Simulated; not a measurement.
Write the native input for the program that does the following.

```yaml
Task: single point
Functional: PBE
Potentials_or_basis: built-in PAW
Cutoff: "420 eV (not typed: the program's choice for these potentials)"
k_mesh: 8 × 8 × 5
Occupations: fermi-dirac, width 0.05 eV
Spin: collinear spin, ferromagnetic start
Starting_moments: "[0.0, 0.0, 2.0, 2.0] μB"
```

The system is VSb.

```
Sb V
1.0
     4.14006    0.00000    0.00000
    -2.07003    3.58540    0.00000
     0.00000    0.00000    5.59092
Sb V
2 2
Direct
  0.33993 0.69107 0.74144
  0.65110 0.33051 0.24809
  0.01936 0.00930 0.50843
  0.99132 0.99916 0.00502
```

The cell comes from a database or a generator and needn't be the stable form of this composition.

The cell isn't the ideal one: atoms moved at random, drawn with an rms of 0.05 Å.

One way to write it, as run:

input.yaml

```yaml
crystal:
  lattice:
    - [4.1400578263, 0.0, 0.0]
    - [-2.0700289132, 3.5853952507, 0.0]
    - [0.0, 0.0, 5.590919]
  atoms:
    - { symbol: Sb, position: [0.33993, 0.691065, 0.741441] }
    - { symbol: Sb, position: [0.651104, 0.330511, 0.248093] }
    - { symbol: V, position: [0.019359, 0.009303, 0.508431], spin: 2.0 }
    - { symbol: V, position: [-0.008676, -0.000842, 0.005022], spin: 2.0 }
hamiltonian:
  xc: pbe
  pseudopotentials: { kind: paw }
magnetization:
  spin_polarized: true
kpoints:
  mp_grid: { grid: [8, 8, 5] }
scf:
  occupations: { method: fermi_dirac, width: 0.05 }
output:
  forces: true
  stress: true
  eigenvalues: true
```

Potentials or basis: built-in PAW.

Run with:

```console
$ dft run input.yaml --threads 2 --pin off --max-ram 5120MiB --backend cpu --events-out ev --progress --plain --runs-dir out
```

It gave:

```json
{
 "Pressure": "0.6 GPa",
 "Largest force": "1.031 eV/Å",
 "Band gap on the k mesh": "none (metal or under the smearing width)",
 "Net moment": "2.93 μB per cell",
 "Absolute moment": "3.34 μB per cell",
 "Site moments": "Sb -0.07; V +1.32, +1.37 μB"
}
```

It took 110 s on 2 threads of Intel(R) Xeon(R) Processor @ 2.70GHz, with other jobs on the host, peak memory 1.2 GiB.
